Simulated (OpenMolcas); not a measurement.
# Os³⁺ among point charges: CASSCF and CASPT2 levels and susceptibility, part 2 of 2

Aim: the splitting of the states of Os³⁺ in the field of 6 point charges, its lowest levels with spin-orbit coupling and its magnetic susceptibility.

OpenMolcas 26.06; ANO-RCC-VDZP, DKH2, active space 5 electrons in 5 orbitals (5d), orbitals: per spin and parity. Surroundings: 6 point charges of -1.7 e arranged as an octahedron (Oh), 1.94 Å from the ion. Earlier steps stand in the parts before.

### Step 7. CASPT2: IPEA 0.25, imaginary shift 0.1 (closed shells correlated: 5s 5p)

The input, a.inp:

```
>>> COPY JOB001 $Project.JobIph
&CASPT2
Multistate=1 1
Frozen=14 16
IPEA=0.25
Imaginary=0.1
MaxIter=60
WThr=0.0 0.3 0.05
PrWF=0.5
NoMix
>>> COPY JOB002 $Project.JobIph
&CASPT2
Multistate=24 1 2 3 4 5 6 7 8 9 10 11 12 13 14 15 16 17 18 19 20 21 22
23 24
NoMult
Frozen=14 16
IPEA=0.25
Imaginary=0.1
MaxIter=60
WThr=0.0 0.3 0.05
PrWF=0.5
NoMix
>>> COPY JOB003 $Project.JobIph
&CASPT2
Multistate=75 1 2 3 4 5 6 7 8 9 10 11 12 13 14 15 16 17 18 19 20 21 22
23 24 25 26 27 28 29 30 31 32 33 34 35 36 37 38 39 40 41 42 43 44 45 46
47 48 49 50 51 52 53 54 55 56 57 58 59 60 61 62 63 64 65 66 67 68 69 70
71 72 73 74 75
NoMult
Frozen=14 16
IPEA=0.25
Imaginary=0.1
MaxIter=60
WThr=0.0 0.3 0.05
PrWF=0.5
NoMix
```

Output:

```text
Orbital specifications:
      -----------------------

      Symmetry species                           1   2
                                                ag  au
      Frozen orbitals                           14  16
      Inactive orbitals                          1   3
      Active orbitals                            5   0
      Secondary orbitals                        16  13
      Deleted orbitals                           0   0
      Number of basis functions                 36  32
Type of calculation                        SS-CASPT2
      Fock operator                              state-specific
      IPEA shift                                 0.25
      Real shift                                 0.00
      Imaginary shift                            0.10
      The input orbitals will be transformed to quasi-canonical
Reference energy:      -17244.1939055795
      E2 (Non-variational):      -0.2074862818
      Shift correction:          -0.0000847808
      E2 (Variational):          -0.2075710626
      Total energy:          -17244.4014766421
      Residual norm:              0.0000001489
      Reference weight:           0.96311
      Contributions to the CASPT2 correlation energy
      Active & Virtual Only:         -0.0374011787
      One Inactive Excited:          -0.1043805109
      Two Inactive Excited:          -0.0657045922
::    CASPT2 Root  1     Total energy: -17244.40147664
Orbital specifications:
      -----------------------

      Symmetry species                           1   2
                                                ag  au
      Frozen orbitals                           14  16
      Inactive orbitals                          1   3
      Active orbitals                            5   0
      Secondary orbitals                        16  13
      Deleted orbitals                           0   0
      Number of basis functions                 36  32
Type of calculation                        SS-CASPT2
      Fock operator                              state-specific
      IPEA shift                                 0.25
      Real shift                                 0.00
      Imaginary shift                            0.10
      The input orbitals will be transformed to quasi-canonical
Reference energy:      -17244.1360181824
      E2 (Non-variational):      -0.2192837163
      Shift correction:          -0.0001742741
      E2 (Variational):          -0.2194579905
      Total energy:          -17244.3554761729
      Residual norm:              0.0000003788
      Reference weight:           0.95707
      Contributions to the CASPT2 correlation energy
      Active & Virtual Only:         -0.0465787849
      One Inactive Excited:          -0.1027778064
      Two Inactive Excited:          -0.0699271250
Reference energy:      -17244.1360181824
      E2 (Non-variational):      -0.2180736066
      Shift correction:          -0.0001524065
      E2 (Variational):          -0.2182260131
      Total energy:          -17244.3542441955
      Residual norm:              0.0000006310
      Reference weight:           0.95788
      Contributions to the CASPT2 correlation energy
      Active & Virtual Only:         -0.0459192615
      One Inactive Excited:          -0.1024608233
      Two Inactive Excited:          -0.0696935218
::    CASPT2 Root  1     Total energy: -17244.35547617
::    CASPT2 Root  2     Total energy: -17244.35424420
::    CASPT2 Root  3     Total energy: -17244.35527974
::    CASPT2 Root  4     Total energy: -17244.33247870
::    CASPT2 Root  5     Total energy: -17244.33249216
::    CASPT2 Root  6     Total energy: -17244.33179616
::    CASPT2 Root  7     Total energy: -17244.29883785
::    CASPT2 Root  8     Total energy: -17244.29894522
::    CASPT2 Root  9     Total energy: -17244.29686037
::    CASPT2 Root 10     Total energy: -17244.29341297
::    CASPT2 Root 11     Total energy: -17244.29316963
::    CASPT2 Root 12     Total energy: -17244.29337790
::    CASPT2 Root 13     Total energy: -17244.27906568
::    CASPT2 Root 14     Total energy: -17244.27907241
::    CASPT2 Root 15     Total energy: -17244.25335707
::    CASPT2 Root 16     Total energy: -17244.25360953
::    CASPT2 Root 17     Total energy: -17244.25336174
::    CASPT2 Root 18     Total energy: -17244.22599353
::    CASPT2 Root 19     Total energy: -17244.20716978
::    CASPT2 Root 20     Total energy: -17244.20722889
::    CASPT2 Root 21     Total energy: -17244.20756563
::    CASPT2 Root 22     Total energy: -17244.18076564
::    CASPT2 Root 23     Total energy: -17244.18110240
::    CASPT2 Root 24     Total energy: -17244.18109772
Orbital specifications:
      -----------------------

      Symmetry species                           1   2
                                                ag  au
      Frozen orbitals                           14  16
      Inactive orbitals                          1   3
      Active orbitals                            5   0
      Secondary orbitals                        16  13
      Deleted orbitals                           0   0
      Number of basis functions                 36  32
Type of calculation                        SS-CASPT2
      Fock operator                              state-specific
      IPEA shift                                 0.25
      Real shift                                 0.00
      Imaginary shift                            0.10
      The input orbitals will be transformed to quasi-canonical
Reference energy:      -17244.1319594151
      E2 (Non-variational):      -0.2217336872
      Shift correction:          -0.0001208829
      E2 (Variational):          -0.2218545702
      Total energy:          -17244.3538139853
      Residual norm:              0.0000006651
      Reference weight:           0.95816
      Contributions to the CASPT2 correlation energy
      Active & Virtual Only:         -0.0490099380
      One Inactive Excited:          -0.1018923447
      Two Inactive Excited:          -0.0708314044
Reference energy:      -17244.1319594151
      E2 (Non-variational):      -0.2218538370
      Shift correction:          -0.0001194143
      E2 (Variational):          -0.2219732513
      Total energy:          -17244.3539326664
      Residual norm:              0.0000005253
      Reference weight:           0.95811
      Contributions to the CASPT2 correlation energy
      Active & Virtual Only:         -0.0490787848
      One Inactive Excited:          -0.1019115664
      Two Inactive Excited:          -0.0708634858
::    CASPT2 Root  1     Total energy: -17244.35381399
::    CASPT2 Root  2     Total energy: -17244.35393267
::    CASPT2 Root  3     Total energy: -17244.35385722
::    CASPT2 Root  4     Total energy: -17244.30738280
::    CASPT2 Root  5     Total energy: -17244.30208563
::    CASPT2 Root  6     Total energy: -17244.30178917
::    CASPT2 Root  7     Total energy: -17244.30146728
::    CASPT2 Root  8     Total energy: -17244.29706812
::    CASPT2 Root  9     Total energy: -17244.29702937
::    CASPT2 Root 10     Total energy: -17244.29707943
::    CASPT2 Root 11     Total energy: -17244.29193833
::    CASPT2 Root 12     Total energy: -17244.29193822
::    CASPT2 Root 13     Total energy: -17244.27307115
::    CASPT2 Root 14     Total energy: -17244.27314026
::    CASPT2 Root 15     Total energy: -17244.27310580
::    CASPT2 Root 16     Total energy: -17244.25502220
::    CASPT2 Root 17     Total energy: -17244.25531784
::    CASPT2 Root 18     Total energy: -17244.25513794
::    CASPT2 Root 19     Total energy: -17244.25772999
::    CASPT2 Root 20     Total energy: -17244.25775905
::    CASPT2 Root 21     Total energy: -17244.25764276
::    CASPT2 Root 22     Total energy: -17244.24623379
::    CASPT2 Root 23     Total energy: -17244.24622060
::    CASPT2 Root 24     Total energy: -17244.24631322
::    CASPT2 Root 25     Total energy: -17244.24347287
::    CASPT2 Root 26     Total energy: -17244.22763423
::    CASPT2 Root 27     Total energy: -17244.22758376
::    CASPT2 Root 28     Total energy: -17244.22247936
::    CASPT2 Root 29     Total energy: -17244.22204767
::    CASPT2 Root 30     Total energy: -17244.22225088
```

This run took 16 s in all on 1 thread of Intel Xeon Platinum 8375C at 2.90GHz (Ice Lake), shared host.

SS-CASPT2: lowest energy less the reference's lowest, -0.2076 hartree; reference weights 0.946 to 0.963.

Spin-free states, with their symmetry labels:

| state | degeneracy | E (cm-1) | free-ion L (%) |
| --- | --- | --- | --- |
| 6A1 | 1 | 0 | S (100) |
| 4T1 | 3 | 10200 | G (59) |
| 2T2 | 3 | 10449 | I (32) |
| 4T2 | 3 | 15192 | G (54) |
| 2A2 | 1 | 20651 | I (55) |
| 2T1 | 3 | 21881 | I (60) |
| 4E | 2 | 22515 | G (99) |
| 2T2 | 3 | 22917 | I (50) |
| 4A1 | 1 | 22961 | G (100) |
| 4T2 | 3 | 23738 | D (60) |
| 2E | 2 | 24041 | I (36) |
| 4E | 2 | 26865 | D (99) |
| 2T1 | 3 | 28174 | F (42) |
| 2T2 | 3 | 31553 | G (38) |
| 2E | 2 | 32098 | I (50) |
| 2A1 | 1 | 32143 | I (85) |
| 4T1 | 3 | 32490 | F (45) |
| 2T2 | 3 | 34067 | D (52) |
| 2A1 | 1 | 34678 | G (77) |
| 2E | 2 | 38160 | G (77) |
| 4A2 | 1 | 38514 | F (100) |
| 2T2 | 3 | 38959 | F (53) |
| 2T1 | 3 | 39334 | H (71) |
| 2A2 | 1 | 40592 | F (75) |

With spin-orbit coupling:

```csv
E (cm-1),Degeneracy,Label,2S+1,g
0,2,Γ7,6,2.87 2.87 2.87
1190,4,Γ8,6,
6390,2,Γ7,2,2.59 2.59 2.59
11530,4,Γ8,4,
12970,4,Γ8,4,
14640,2,Γ6,4,2.33 2.33 2.33
15680,4,Γ8,4,
16390,2,Γ7,4,1.83 1.83 1.83
18570,2,Γ6,4,3.11 3.11 3.11
18900,4,Γ8,4,
19270,4,Γ8,2,
19720,2,Γ7,4,2.65 2.65 2.65
21690,4,Γ8,2,
22120,2,Γ7,2,0.28 0.28 0.28
23200,2,Γ6,4,0.69 0.69 0.69
24410,4,Γ8,4,
25390,2,Γ7,4,1.03 1.03 1.03
25650,4,Γ8,4,
26560,2,Γ6,4,2.97 2.97 2.97
26910,4,Γ8,4,
28250,4,Γ8,4,
29450,2,Γ7,4,1.03 1.03 1.03
29680,4,Γ8,4,
29850,4,Γ8,4,
```

Powder χT (cm³ K/mol): 0.78 at 2 K, 0.79 at 5 K, 0.80 at 10 K, 0.83 at 20 K, 0.92 at 50 K, 1.06 at 100 K, 1.20 at 150 K, 1.35 at 200 K, 1.49 at 250 K, 1.63 at 300 K.

A ligand-field fit to the states below 45000 cm-1 gives 10Dq = 14205 cm-1, B = 713 cm-1 and C = 3073 cm-1 (C/B = 4.31), with a deviation of 542 cm-1.

### Step 8. The methods side by side

A. CASSCF
B. SS-CASPT2, IPEA 0.25, imaginary shift 0.1 (closed shells correlated: 5s 5p)

| method | ground state | first gap with spin-orbit (cm-1) | χT at 300 K |
| --- | --- | --- | --- |
| A | 6A1 | 660.7 | 2.54 |
| B | 6A1 | 1187.1 | 1.63 |

### Step 9. Outcome

The summary covers parts 1 to 2.

| quantity | value |
| --- | --- |
| method | SS-CASPT2, IPEA 0.25, imaginary shift 0.1 (closed shells correlated: 5s 5p) |
| spin-free ground state | 6A1, 1-fold in its orbital part |
| lowest level | 2-fold Γ7, g = 2.87, 2.87, 2.87 |
| next level | 1187.1 cm⁻¹ |
| χT at 300 K | 1.63 cm³ K/mol |
| effective moment at 300 K | 3.62 μB |

Cost by method:

| method | time of its own steps | time with the reference |
| --- | --- | --- |
| A. CASSCF | 42 s | 42 s |
| B. SS-CASPT2, IPEA 0.25, imaginary shift 0.1, +5s 5p | 16 s | 59 s |

Times are of one thread on a shared host.

**Reading.** The spin-free ground state (6A1) comes to 100 % from free-ion S terms and keeps the highest spin of the shell. χT at 300 K is 1.63, against 4.39 cm³ K/mol for the spin alone, so spin-orbit coupling lowers it. An active space of the d shell alone favours high spin; real ions in strong fields can be low spin. A ligand-field fit to the states below 45000 cm-1 gives 10Dq = 14205 cm-1, B = 713 cm-1 and C = 3073 cm-1 (C/B = 4.31), with a deviation of 542 cm-1. CASPT2 does not keep the components of a term degenerate, and the means are used. The field of point charges can differ much from that of real complexes. With metal d orbitals alone active, the gaps between spin states are rough; where two lie within a few thousand cm-1, their order is open. Point charges carry no covalency, so the field is a model and not that of real ligands.
